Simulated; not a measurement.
Molecular dynamics of K₂Bi₆F₁₉, charge +1

The input (input.yaml):

```yaml
accuracy: low
crystal:
  lattice:
    - [0.0, 6.087742, 6.087742]
    - [6.087742, 0.0, 6.087742]
    - [6.087742, 6.087742, 0.0]
  atoms:
    - { symbol: K, position: [0.25, 0.25, 0.25] }
    - { symbol: K, position: [0.75, 0.75, 0.75] }
    - { symbol: Bi, position: [0.7597591, 0.2402409, 0.2402409] }
    - { symbol: Bi, position: [0.2402409, 0.7597591, 0.7597591] }
    - { symbol: Bi, position: [0.2402409, 0.7597591, 0.2402409] }
    - { symbol: Bi, position: [0.7597591, 0.2402409, 0.7597591] }
    - { symbol: Bi, position: [0.2402409, 0.2402409, 0.7597591] }
    - { symbol: Bi, position: [0.7597591, 0.7597591, 0.2402409] }
    - { symbol: F, position: [0.1699254, 0.5, 0.5] }
    - { symbol: F, position: [0.5, 0.8300746, 0.1699254] }
    - { symbol: F, position: [0.5, 0.1699254, 0.8300746] }
    - { symbol: F, position: [0.5, 0.8300746, 0.5] }
    - { symbol: F, position: [0.1699254, 0.5, 0.8300746] }
    - { symbol: F, position: [0.5, 0.1699254, 0.5] }
    - { symbol: F, position: [0.8300746, 0.5, 0.1699254] }
    - { symbol: F, position: [0.5, 0.5, 0.8300746] }
    - { symbol: F, position: [0.5, 0.5, 0.1699254] }
    - { symbol: F, position: [0.1699254, 0.8300746, 0.5] }
    - { symbol: F, position: [0.8300746, 0.1699254, 0.5] }
    - { symbol: F, position: [0.1154503, 0.1154503, 0.1154503] }
    - { symbol: F, position: [0.8845497, 0.8845497, 0.8845497] }
    - { symbol: F, position: [0.1154503, 0.1154503, 0.6536491] }
    - { symbol: F, position: [0.1154503, 0.6536491, 0.1154503] }
    - { symbol: F, position: [0.8845497, 0.8845497, 0.3463509] }
    - { symbol: F, position: [0.8845497, 0.3463509, 0.8845497] }
    - { symbol: F, position: [0.6536491, 0.1154503, 0.1154503] }
    - { symbol: F, position: [0.3463509, 0.8845497, 0.8845497] }
total_charge: 1
basis:
  ecutwfc: 420.0
kpoints:
  mp_grid: { grid: [1, 1, 1] }
hamiltonian:
  xc: pbe
scf:
  occupations: { method: fermi_dirac, width: 0.05 }
  lower_state_search: "off"
md:
  timestep: 2
  n_steps: 250
  ensemble: nvt_langevin
  temperature: 700.0
  initial_velocities: maxwell_boltzmann
  seed: 851155
  friction: 0.01
```

Launched with:

```bash
$ dft run input.yaml --threads 1 --pin off --max-ram 3072MiB --backend cpu --events-out ev --progress --plain --runs-dir out
```

It starts from an unrelaxed structure (largest force component 1.56 eV/Å).

Output, in part (step lines):

```
md step     0: t =     0.00 fs  T =   674.1 K  F+E_penalty+E_count = -92833.17687776 eV  E_kin = 2.352532 eV  (10 SCF iters)
md step     1: t =     2.00 fs  T =   692.4 K  F+E_penalty+E_count = -92833.15698449 eV  E_kin = 2.416417 eV  (8 SCF iters)
md step     2: t =     4.00 fs  T =   723.2 K  F+E_penalty+E_count = -92833.12785346 eV  E_kin = 2.523868 eV  (8 SCF iters)
md step     3: t =     6.00 fs  T =   753.6 K  F+E_penalty+E_count = -92833.08816445 eV  E_kin = 2.630097 eV  (9 SCF iters)
md step     4: t =     8.00 fs  T =   736.7 K  F+E_penalty+E_count = -92833.04079363 eV  E_kin = 2.571101 eV  (9 SCF iters)
md step     5: t =    10.00 fs  T =   720.7 K  F+E_penalty+E_count = -92832.98974065 eV  E_kin = 2.515100 eV  (7 SCF iters)
md step     6: t =    12.00 fs  T =   699.7 K  F+E_penalty+E_count = -92832.93389798 eV  E_kin = 2.441912 eV  (7 SCF iters)
md step     7: t =    14.00 fs  T =   639.7 K  F+E_penalty+E_count = -92832.87049908 eV  E_kin = 2.232397 eV  (7 SCF iters)
[... lines left out ...]
md step   250: t =   500.00 fs  T =   740.0 K  F+E_penalty+E_count = -92831.54289085 eV  E_kin = 2.582672 eV  (9 SCF iters)
```

The steps, from the saved trajectory:

```tsv
time (fs)	T (K)	potential energy less start (eV)
0.0	674	0.000
16.0	573	0.373
32.0	504	1.010
48.0	484	1.284
64.0	453	1.476
80.0	579	1.431
96.0	642	1.726
112.0	722	1.540
128.0	745	1.373
144.0	597	1.451
160.0	767	1.269
176.0	833	0.993
192.0	695	1.275
208.0	580	1.566
224.0	676	1.605
240.0	847	1.272
256.0	659	1.466
272.0	669	1.610
288.0	655	1.427
304.0	680	1.210
320.0	779	0.980
336.0	634	1.224
352.0	573	1.754
368.0	527	1.778
384.0	631	1.458
400.0	599	1.615
416.0	621	1.771
432.0	745	2.159
448.0	808	1.506
464.0	793	1.390
480.0	735	1.497
496.0	751	1.580
```

All steps were run. A run of 0.5 ps of so small a system gives no equilibrium averages. Limits of this set-up: coarse k mesh, low accuracy level, charged cell in a uniform background, uncorrected.

Mean squared displacements from the first frame to the last, about the centre of mass: K 0.03 Å², Bi 0.06 Å², F 0.34 Å².

Last frame:

```xyz
27
Lattice="0.0000 6.0877 6.0877 6.0877 0.0000 6.0877 6.0877 6.0877 0.0000" Properties=species:S:1:pos:R:3
K 3.052 3.311 2.865
K 9.094 9.273 8.898
Bi 3.158 6.196 6.146
Bi 9.229 6.358 5.878
Bi 6.292 3.087 5.825
Bi 6.367 9.511 6.088
Bi 6.063 6.345 2.919
Bi 5.901 6.093 8.950
F 6.452 4.145 3.803
F 6.867 4.291 8.191
F 5.677 8.333 4.125
F 8.319 6.415 7.880
F 7.760 6.799 3.937
F 4.306 5.423 4.104
F 3.763 6.366 8.532
F 8.363 8.440 5.539
F 4.374 4.549 6.864
F 8.091 4.234 5.564
F 4.979 7.826 6.980
F 1.700 1.705 1.120
F 11.090 10.989 10.626
F 4.929 4.882 1.010
F 4.974 1.690 4.426
F 7.513 7.637 10.713
F 7.652 10.838 7.484
F 1.653 4.830 4.933
F 10.906 7.639 6.914
```

The run took 15 min on 1 thread of Arm Neoverse V2, on a shared host, peak memory 0.6 GiB.
